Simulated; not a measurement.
**FHOS2W: single points with varied inputs**

Aim: run FHOS2W under a spread of inputs, and see what each costs and gives.

The runs use an electronic-structure code, Gaussian basis; the settings change from run to run.

## 1. The relaxed structure

An earlier PBE0-D4 in a triple-zeta def2 set relaxation fixed the geometry. W takes a core potential in def2 sets; no spin-orbit term is included.

SMILES `[OH][W]([F])(=[S])=[S]`, 6 atoms, charge 0, spin multiplicity 1.

Atoms are counted from 1 here; the program's logs count them from 0.

Bond lengths: O1–W2 1.862 Å, O1–H6 0.962 Å, W2–F3 1.849 Å, W2–S4 2.118 Å, W2–S5 2.119 Å. Angles: W2–O1–H6 123.6°, O1–W2–F3 111.2°, O1–W2–S4 109.6°, O1–W2–S5 108.1°, F3–W2–S4 109.4°, F3–W2–S5 109.5°, S4–W2–S5 109.1°.

## 2. B2GP-PLYP/def2-mTZVP

Set apart from the defaults: unrestricted orbitals, atoms shaken by 0.15 Å.

Contents of in.yaml:

```yaml
crystal:
  periodic: [false, false, false]
  atoms:
    - {symbol: O, position_ang: [-0.794177, 1.045006, -0.999749]}
    - {symbol: W, position_ang: [0.293344, -0.110915, 0.440131]}
    - {symbol: F, position_ang: [-0.822130, 0.072134, 1.940199]}
    - {symbol: S, position_ang: [0.371453, -2.023266, -0.047966]}
    - {symbol: S, position_ang: [1.938730, 0.676175, 0.396826]}
    - {symbol: H, position_ang: [-1.257200, 0.391458, -2.009054]}
basis:
  gaussian: {orbitals: def2-mTZVP}
magnetization: {spin_polarized: true, initial_magnetization: 0}
hamiltonian: {xc: {name: B2GP-PLYP}}
output: {forces: true}
```

On the command line:

```bash
dft run in.yaml --threads 4 --pin off --events-out ev --progress --plain --max-ram 10444MiB
```

Standard output:

```text
Functional definition: B2GP-PLYP
  name "B2GP-PLYP"
  cite "Karton, Tarnopolsky, Lamère, Schatz & Martin, J. Phys. Chem. A 112, 12868 (2008) doi:10.1021/jp801805p"
  cite "Becke, Phys. Rev. A 38, 3098 (1988) doi:10.1103/PhysRevA.38.3098"
  cite "Lee, Yang & Parr, Phys. Rev. B 37, 785 (1988) doi:10.1103/PhysRevB.37.785"
  parameter a = 0.65
  parameter c = 0.36
  exchange = (1 - a)*b88_x + a*exact_x
  correlation = (1 - c)*lyp_c + c*(mp2_os + mp2_ss)
1187 factors; integrals over basis functions are off by at most 9.6e-4 eV
mean field evaluation 1: about -28239.8556 eV, gradient 4.1e1 eV
mean field evaluation 2: about -28239.9261 eV, gradient 4.2e1 eV
mean field evaluation 4: about -28245.9266 eV, gradient 8.4e0 eV
mean field evaluation 8: about -28246.2146 eV, gradient 5.0e-1 eV
mean field evaluation 16: about -28246.2161 eV, gradient 8.9e-4 eV
mean field -28246.21608167 eV, -1038.0292950284 hartree, gradient 3.2e-6 eV, S^2 0.000000; 0 other end points of the search recorded, 0 dependent functions left out
12 core orbitals not correlated: weight in the atoms' cores, before any rotation towards them, 1.000 or more for the frozen orbitals, at most 0.000 for the correlated occupied ones
reference -28246.21619744 eV, -1038.0292992831 hartree; 20, 20 occupied and 94, 94 virtual orbitals, 1187 factors
second order -33.74480806 eV of doubles, -0.00000000 eV of singles
the calculation of the forces begins
Total energy: -28258.36432835 eV, -1038.4757348595 hartree
Atom 0 at    -0.794177     1.045006    -0.999749 Å, force    -0.347415    -4.578824    -2.749598 eV/Å
Atom 1 at     0.293344    -0.110915     0.440131 Å, force   -21.269698     0.976736    -0.968467 eV/Å
Atom 2 at    -0.822130     0.072134     1.940199 Å, force     0.392642     0.193578     0.868369 eV/Å
Atom 3 at     0.371453    -2.023266    -0.047966 Å, force     0.843226    -7.664133    -2.070806 eV/Å
Atom 4 at     1.938730     0.676175     0.396826 Å, force    18.222012     8.288188     0.115704 eV/Å
Atom 5 at    -1.257200     0.391458    -2.009054 Å, force     2.159234     2.784454     4.804798 eV/Å
Dipole moment:     0.176853    -0.151291    -0.278320 e Å
```

Wall time 13 s (4 threads of Arm Neoverse V1, shared host); peak memory 0.81 GiB.

Largest force 21.314 eV/Å, dipole 1.74 D, ⟨S²⟩ 0.000.

## 3. B97M-V/def2-TZVPP

This run has charge +1, multiplicity 2, restricted open-shell orbitals.

Contents of in.yaml:

```yaml
crystal:
  periodic: [false, false, false]
  atoms:
    - {symbol: O, position_ang: [-0.741083, 0.824805, -1.003159]}
    - {symbol: W, position_ang: [0.191435, -0.060679, 0.343420]}
    - {symbol: F, position_ang: [-0.708332, 0.036888, 1.955526]}
    - {symbol: S, position_ang: [0.452917, -2.092447, -0.192821]}
    - {symbol: S, position_ang: [2.093078, 0.853817, 0.537113]}
    - {symbol: H, position_ang: [-1.245914, 0.373617, -1.686178]}
basis:
  gaussian: {orbitals: def2-TZVPP}
total_charge: 1
magnetization: {spin_polarized: false, initial_magnetization: 1}
hamiltonian: {xc: {name: B97M-V}}
output: {forces: true}
```

Launched as before.

Standard output:

```text
Functional definition: B97M-V
  name "B97M-V"
  cite "Mardirossian & Head-Gordon, J. Chem. Phys. 142, 074111 (2015) doi:10.1063/1.4907719"
  cite "Becke, J. Chem. Phys. 107, 8554 (1997) doi:10.1063/1.475007"
  cite "Vydrov & Van Voorhis, J. Chem. Phys. 133, 244103 (2010) doi:10.1063/1.3521275"
  # Of w^i u^j: cxij and so on, Table III.
  parameter cx00 = 1.000
  parameter cx01 = 1.308
  parameter cx02 = 1.901
  parameter cx10 = 0.416
  parameter cx11 = 3.070
  parameter css00 = 1.000
  parameter css02 = -1.855
  parameter css10 = -5.668
  parameter css32 = -20.497
  parameter css42 = -20.364
  parameter cos00 = 1.000
  parameter cos01 = 1.573
  parameter cos03 = -6.298
  parameter cos10 = 2.535
  parameter cos32 = -6.427
  parameter b = 6.0
  parameter c = 0.01
  gx(w, u) = cx00 + cx01*u + cx02*u^2 + (cx10 + cx11*u)*w
  gss(w, u) = css00 + css02*u^2 + css10*w + (css32*w^3 + css42*w^4)*u^2
  gos(w, u) = cos00 + cos01*u + cos03*u^3 + cos10*w + cos32*w^3*u^2
  exchange = spin_sum(e_x_unif_s*gx(b97_w, b97_u_x))
  correlation = spin_sum(e_c_pw_mod_same_spin*gss(b97_w, b97_u_same))
      + integral(e_c_pw_mod_opposite_spin*gos(b97_w_opposite, b97_u_opposite)) + vv10(b, c)
1269 factors; their error is unknown
mean field evaluation 1: about -28252.5163 eV, gradient 9.8e1 eV
mean field evaluation 2: about -28013.0394 eV, gradient 3.0e2 eV
mean field evaluation 4: about -28250.7834 eV, gradient 8.9e1 eV
mean field evaluation 8: about -28268.8666 eV, gradient 5.6e0 eV
mean field evaluation 16: about -28268.9685 eV, gradient 1.1e-3 eV
mean field evaluation 32: about -28180.1903 eV, gradient 1.1e3 eV
mean field evaluation 64: about -28241.3292 eV, gradient 7.0e1 eV
mean field -28268.96848126 eV, -1038.8654302914 hartree, gradient 1.5e-5 eV, S^2 0.750000; 8 other end points of the search recorded, 0 dependent functions left out
the calculation of the forces begins
reference -28268.96853648 eV, -1038.8654323207 hartree; 32, 31 occupied and 184, 185 virtual orbitals, 1269 factors
Total energy: -28268.96853648 eV, -1038.8654323207 hartree
Atom 0 at    -0.741083     0.824805    -1.003159 Å, force     0.560381    -0.613214     0.816507 eV/Å
Atom 1 at     0.191435    -0.060679     0.343420 Å, force    -2.871559     0.876820     0.353340 eV/Å
Atom 2 at    -0.708332     0.036888     1.955526 Å, force     0.498537    -0.059682    -0.855786 eV/Å
Atom 3 at     0.452917    -2.092447    -0.192821 Å, force     0.554436    -0.575432    -0.098095 eV/Å
Atom 4 at     2.093078     0.853817     0.537113 Å, force     1.391900     0.207280    -0.000190 eV/Å
Atom 5 at    -1.245914     0.373617    -1.686178 Å, force    -0.133695     0.164228    -0.215776 eV/Å
Dipole moment:     0.059937    -0.180755    -0.487741 e Å
```

Wall time 37 s (4 threads of Arm Neoverse V1, shared host); peak memory 0.67 GiB.

Largest force 3.023 eV/Å.

## 4. RPA/x2c-TZVPPall

This run has charge -1, multiplicity 2, a point charge of 0.50 e beside it.

Changes to in.yaml since step 3:

```diff
@@ -10,6 +10,6 @@
 basis:
-  gaussian: {orbitals: def2-TZVPP}
-total_charge: 1
-magnetization: {spin_polarized: false, initial_magnetization: 1}
-hamiltonian: {xc: {name: B97M-V}}
-output: {forces: true}
+  gaussian: {orbitals: x2c-TZVPPall, point_charges: [{charge: 0.50, position_ang: [5.212, 0.947, -0.822]}]}
+total_charge: -1
+magnetization: {spin_polarized: true, initial_magnetization: 1}
+hamiltonian: {xc: {name: HF}}
+correlation: {method: rpa}
```

Same command.

Standard output:

```text
Functional definition: HF
  name "HF"
  cite "Fock, Z. Phys. 61, 126 (1930) doi:10.1007/BF01340294"
  parent pbe
  exchange = exact_x
  correlation = 0
1823 factors; integrals over basis functions are off by at most 9.6e-4 eV
mean field evaluation 1: about -465653.5186 eV, gradient 4.6e1 eV
mean field evaluation 2: about -465653.5258 eV, gradient 4.6e1 eV
mean field evaluation 4: about -465663.6139 eV, gradient 8.5e0 eV
mean field evaluation 8: about -465664.9808 eV, gradient 9.4e-1 eV
mean field evaluation 16: about -465665.0696 eV, gradient 7.5e-3 eV
mean field evaluation 32: about -465665.0656 eV, gradient 7.1e-2 eV
mean field evaluation 64: about -465660.1780 eV, gradient 4.7e0 eV
mean field evaluation 96: about -465665.0650 eV, gradient 4.9e-2 eV
mean field -465665.06964463 eV, -17112.8756703192 hartree, gradient 4.8e-6 eV, S^2 0.771245; 7 other end points of the search recorded, 0 dependent functions left out
35 core orbitals not correlated: weight in the atoms' cores, before any rotation towards them, 1.000 or more for the frozen orbitals, at most 0.000 for the correlated occupied ones
reference -465665.06964463 eV, -17112.8756703192 hartree; 28, 27 occupied and 194, 195 virtual orbitals, 1823 factors
Total energy: -465707.61840951 eV, -17114.4393085882 hartree
Relativity: scalar
```

Wall time 2.2 min (4 threads of Arm Neoverse V1, shared host); peak memory 1.4 GiB.

⟨S²⟩ 0.771.

## 5. RPA/def2-mTZVPP

This run has multiplicity 3, a point charge of -1.00 e beside it.

Changes to in.yaml since step 4:

```diff
@@ -10,5 +10,4 @@
 basis:
-  gaussian: {orbitals: x2c-TZVPPall, point_charges: [{charge: 0.50, position_ang: [5.212, 0.947, -0.822]}]}
-total_charge: -1
-magnetization: {spin_polarized: true, initial_magnetization: 1}
+  gaussian: {orbitals: def2-mTZVPP, point_charges: [{charge: -1.00, position_ang: [4.869, -0.233, 0.022]}]}
+magnetization: {spin_polarized: true, initial_magnetization: 2}
 hamiltonian: {xc: {name: HF}}
```

Launched as before.

Standard output:

```text
Functional definition: HF
  name "HF"
  cite "Fock, Z. Phys. 61, 126 (1930) doi:10.1007/BF01340294"
  parent pbe
  exchange = exact_x
  correlation = 0
1367 factors; integrals over basis functions are off by at most 3.2e-4 eV
mean field evaluation 1: about -28199.5714 eV, gradient 3.4e1 eV
mean field evaluation 2: about -28199.6128 eV, gradient 3.4e1 eV
mean field evaluation 4: about -28204.3619 eV, gradient 4.7e0 eV
mean field evaluation 8: about -28204.6476 eV, gradient 6.1e-1 eV
mean field evaluation 16: about -28204.6825 eV, gradient 1.1e-1 eV
mean field evaluation 32: about -28202.0597 eV, gradient 1.2e1 eV
mean field evaluation 64: about -28204.0430 eV, gradient 4.7e-1 eV
mean field evaluation 96: about -28204.7002 eV, gradient 1.6e-1 eV
mean field evaluation 128: about -28204.6214 eV, gradient 1.4e0 eV
mean field evaluation 160: about -28204.6823 eV, gradient 1.1e-1 eV
mean field -28204.70157237 eV, -1036.5036649511 hartree, gradient 2.1e-6 eV, S^2 2.223981; 12 other end points of the search recorded, 0 dependent functions left out
12 core orbitals not correlated: weight in the atoms' cores, before any rotation towards them, 1.000 or more for the frozen orbitals, at most 0.000 for the correlated occupied ones
reference -28204.70157237 eV, -1036.5036649511 hartree; 21, 19 occupied and 110, 112 virtual orbitals, 1367 factors
Total energy: -28233.28852109 eV, -1037.5542159397 hartree
```

Wall time 22 s (4 threads of Arm Neoverse V1, shared host); peak memory 0.58 GiB.

⟨S²⟩ 2.224. The spin excess of 0.22 shows a contaminated determinant.

## 6. B97M-V/def2-SVPD

Set apart from the defaults: high accuracy.

Changes to in.yaml since step 5:

```diff
@@ -10,5 +10,4 @@
 basis:
-  gaussian: {orbitals: def2-mTZVPP, point_charges: [{charge: -1.00, position_ang: [4.869, -0.233, 0.022]}]}
-magnetization: {spin_polarized: true, initial_magnetization: 2}
-hamiltonian: {xc: {name: HF}}
-correlation: {method: rpa}
+  gaussian: {orbitals: def2-SVPD}
+hamiltonian: {xc: {name: B97M-V}}
+accuracy: high
```

Launched as before.

Standard output:

```text
Functional definition: B97M-V
  name "B97M-V"
  cite "Mardirossian & Head-Gordon, J. Chem. Phys. 142, 074111 (2015) doi:10.1063/1.4907719"
  cite "Becke, J. Chem. Phys. 107, 8554 (1997) doi:10.1063/1.475007"
  cite "Vydrov & Van Voorhis, J. Chem. Phys. 133, 244103 (2010) doi:10.1063/1.3521275"
  # Of w^i u^j: cxij and so on, Table III.
  parameter cx00 = 1.000
  parameter cx01 = 1.308
  parameter cx02 = 1.901
  parameter cx10 = 0.416
  parameter cx11 = 3.070
  parameter css00 = 1.000
  parameter css02 = -1.855
  parameter css10 = -5.668
  parameter css32 = -20.497
  parameter css42 = -20.364
  parameter cos00 = 1.000
  parameter cos01 = 1.573
  parameter cos03 = -6.298
  parameter cos10 = 2.535
  parameter cos32 = -6.427
  parameter b = 6.0
  parameter c = 0.01
  gx(w, u) = cx00 + cx01*u + cx02*u^2 + (cx10 + cx11*u)*w
  gss(w, u) = css00 + css02*u^2 + css10*w + (css32*w^3 + css42*w^4)*u^2
  gos(w, u) = cos00 + cos01*u + cos03*u^3 + cos10*w + cos32*w^3*u^2
  exchange = spin_sum(e_x_unif_s*gx(b97_w, b97_u_x))
  correlation = spin_sum(e_c_pw_mod_same_spin*gss(b97_w, b97_u_same))
      + integral(e_c_pw_mod_opposite_spin*gos(b97_w_opposite, b97_u_opposite)) + vv10(b, c)
2767 factors; integrals over basis functions are off by at most 3.2e-9 eV
mean field evaluation 1: about -28255.3878 eV, gradient 7.1e1 eV
mean field evaluation 2: about -28156.4709 eV, gradient 2.2e2 eV
mean field evaluation 4: about -28261.3715 eV, gradient 3.7e1 eV
mean field evaluation 8: about -28264.8313 eV, gradient 9.1e-1 eV
mean field evaluation 16: about -28264.8303 eV, gradient 1.7e-4 eV
mean field -28264.83032778 eV, -1038.7133559557 hartree, gradient 6.0e-8 eV, S^2 0.000000; 0 other end points of the search recorded, 0 dependent functions left out
reference -28264.83033472 eV, -1038.7133562110 hartree; 32, 32 occupied and 111, 111 virtual orbitals, 2767 factors
Total energy: -28264.83033472 eV, -1038.7133562110 hartree
```

Run time: 45 s. Hardware: 4 threads of Arm Neoverse V1, shared host; peak memory 0.92 GiB.

## 7. SPW92/def2-SVPD

Options: a point charge of 1.00 e beside it.

Changes to in.yaml since step 6:

```diff
@@ -10,4 +10,3 @@
 basis:
-  gaussian: {orbitals: def2-SVPD}
-hamiltonian: {xc: {name: B97M-V}}
-accuracy: high
+  gaussian: {orbitals: def2-SVPD, point_charges: [{charge: 1.00, position_ang: [5.554, -0.471, -0.356]}]}
+hamiltonian: {xc: {name: SPW92}}
```

Launched as before.

Standard output:

```text
Functional definition: SPW92
  name "SPW92"
  cite "Dirac, Proc. Camb. Phil. Soc. 26, 376 (1930) doi:10.1017/S0305004100016108"
  cite "Slater, Phys. Rev. 81, 385 (1951) doi:10.1103/PhysRev.81.385"
  cite "Perdew & Wang, Phys. Rev. B 45, 13244 (1992) doi:10.1103/PhysRevB.45.13244"
  exchange = slater_x
  correlation = pw_c
1290 factors; their error is unknown
mean field evaluation 1: about -28154.1671 eV, gradient 7.2e1 eV
mean field evaluation 2: about -27977.0672 eV, gradient 2.7e2 eV
mean field evaluation 4: about -28160.4726 eV, gradient 3.8e1 eV
mean field evaluation 8: about -28164.1226 eV, gradient 3.3e0 eV
mean field evaluation 16: about -28164.1091 eV, gradient 4.5e-3 eV
mean field -28164.10911081 eV, -1035.0119195035 hartree, gradient 7.5e-5 eV, S^2 0.000000; 0 other end points of the search recorded, 0 dependent functions left out
reference -28164.10916515 eV, -1035.0119215006 hartree; 32, 32 occupied and 111, 111 virtual orbitals, 1290 factors
Total energy: -28164.10916515 eV, -1035.0119215006 hartree
```

Run time: 1 s. Hardware: 4 threads of Arm Neoverse V1, shared host.

## 8. rPW86-PBE/ANO-RCC-VTZP

Set apart from the defaults: the search for lower states set to off.

Changes to in.yaml since step 7:

```diff
@@ -10,3 +10,4 @@
 basis:
-  gaussian: {orbitals: def2-SVPD, point_charges: [{charge: 1.00, position_ang: [5.554, -0.471, -0.356]}]}
-hamiltonian: {xc: {name: SPW92}}
+  gaussian: {orbitals: ANO-RCC-VTZP}
+hamiltonian: {xc: {name: rPW86-PBE}}
+scf: {lower_state_search: off}
```

The command is unchanged.

Standard output:

```text
Functional definition: rPW86-PBE
  name "rPW86-PBE"
  cite "Murray, Lee & Langreth, J. Chem. Theory Comput. 5, 2754 (2009) doi:10.1021/ct900365q"
  cite "Perdew, Burke & Ernzerhof, Phys. Rev. Lett. 77, 3865 (1996) doi:10.1103/PhysRevLett.77.3865"
  parent pbe
  exchange = rpw86_x
  correlation = pbe_c
these checks for a lower state are left out or cut short: stability, starts, cluster_reference, orbital_swaps, neighbouring_geometries, increment
2138 factors; their error is unknown
mean field evaluation 1: about -465965.0160 eV, gradient 1.0e2 eV
mean field evaluation 2: about -465779.9565 eV, gradient 3.4e2 eV
mean field evaluation 4: about -465968.9620 eV, gradient 6.5e1 eV
mean field evaluation 8: about -465977.6181 eV, gradient 2.1e0 eV
mean field evaluation 16: about -465977.5512 eV, gradient 2.0e-2 eV
mean field -465977.55115749 eV, -17124.3591541094 hartree, gradient 4.3e-6 eV, S^2 0.000000; 0 other end points of the search recorded, 0 dependent functions left out
reference -465977.55130602 eV, -17124.3591595677 hartree; 62, 62 occupied and 184, 184 virtual orbitals, 2138 factors
Total energy: -465977.55130602 eV, -17124.3591595677 hartree
Relativity: scalar
Checks for a lower state left out: stability, starts, cluster_reference, orbital_swaps, neighbouring_geometries, increment
```

It took 11 s on 4 threads of Arm Neoverse V1, shared host; peak memory 0.81 GiB.

## 9. revPBE0/ANO-RCC-VTZP

Options: charge +1, multiplicity 2, restricted open-shell orbitals.

Changes to in.yaml since step 8:

```diff
@@ -11,3 +11,4 @@
   gaussian: {orbitals: ANO-RCC-VTZP}
-hamiltonian: {xc: {name: rPW86-PBE}}
-scf: {lower_state_search: off}
+total_charge: 1
+magnetization: {spin_polarized: false, initial_magnetization: 1}
+hamiltonian: {xc: {name: revPBE0}}
```

Launched as before.

Standard output:

```text
Functional definition: revPBE0
  name "revPBE0"
  cite "Zhang & Yang, Phys. Rev. Lett. 80, 890 (1998) doi:10.1103/PhysRevLett.80.890"
  cite "Adamo & Barone, J. Chem. Phys. 110, 6158 (1999) doi:10.1063/1.478522"
  cite "Perdew, Burke & Ernzerhof, Phys. Rev. Lett. 77, 3865 (1996) doi:10.1103/PhysRevLett.77.3865"
  parameter a = 0.25
  parameter kappa = 1.245
  parameter beta = 0.06672455060314922
  exchange = (1 - a)*pbe_x(kappa = kappa, mu = beta*pi^2/3) + a*exact_x
  correlation = pbe_c(beta = beta)
1843 factors; integrals over basis functions are off by at most 7.6e-4 eV
mean field evaluation 1: about -465837.4024 eV, gradient 9.3e1 eV
mean field evaluation 2: about -465837.4566 eV, gradient 9.3e1 eV
mean field evaluation 4: about -465847.9934 eV, gradient 3.8e1 eV
mean field evaluation 8: about -465850.9427 eV, gradient 2.9e0 eV
mean field evaluation 16: about -465850.9729 eV, gradient 4.7e-2 eV
mean field evaluation 32: about -465762.9937 eV, gradient 1.5e2 eV
mean field evaluation 64: about -465821.2938 eV, gradient 6.6e1 eV
mean field -465850.97288280 eV, -17119.7074883122 hartree, gradient 3.8e-5 eV, S^2 0.750000; 7 other end points of the search recorded, 0 dependent functions left out
reference -465850.97294028 eV, -17119.7074904246 hartree; 62, 61 occupied and 184, 185 virtual orbitals, 1843 factors
Total energy: -465850.97294028 eV, -17119.7074904246 hartree
Relativity: scalar
```

It took 63 s on 4 threads of Arm Neoverse V1, shared host; peak memory 1.7 GiB.

## 10. All runs side by side

```tsv
level	charge	multiplicity	geometry	functions	energy (eV)	time
B2GP-PLYP/def2-mTZVP	0	1	shaken	126	-28258.364	13 s
B97M-V/def2-TZVPP	1	2	relaxed	216	-28268.969	37 s
RPA/x2c-TZVPPall	-1	2	relaxed, point charge	257	-465707.618	2.2 min
RPA/def2-mTZVPP	0	3	relaxed, point charge	143	-28233.289	22 s
B97M-V/def2-SVPD	0	1	relaxed	143	-28264.830	45 s
SPW92/def2-SVPD	0	1	relaxed, point charge	143	-28164.109	1 s
rPW86-PBE/ANO-RCC-VTZP	0	1	relaxed	246	-465977.551	11 s
revPBE0/ANO-RCC-VTZP	1	2	relaxed	246	-465850.973	63 s
```

## 11. What came out

| quantity | value |
| --- | --- |
| runs | 8 |
| quickest | SPW92/def2-SVPD, 1 s |
| slowest | RPA/x2c-TZVPPall, 2.2 min |
| spread of total energies, same state and geometry | 437712.7 eV |

In words: RPA/x2c-TZVPPall took 130 times as long as SPW92/def2-SVPD. The jobs differ in tasks and options as well as level. Total energies at one charge and spin differ by 437713 eV between levels, so only differences within one level mean anything. Some of these runs are scalar-relativistic and others not, which shifts the totals of all-electron atoms past neon by several eV an atom and more; core potentials, where a basis has them, take the core out of the total altogether.
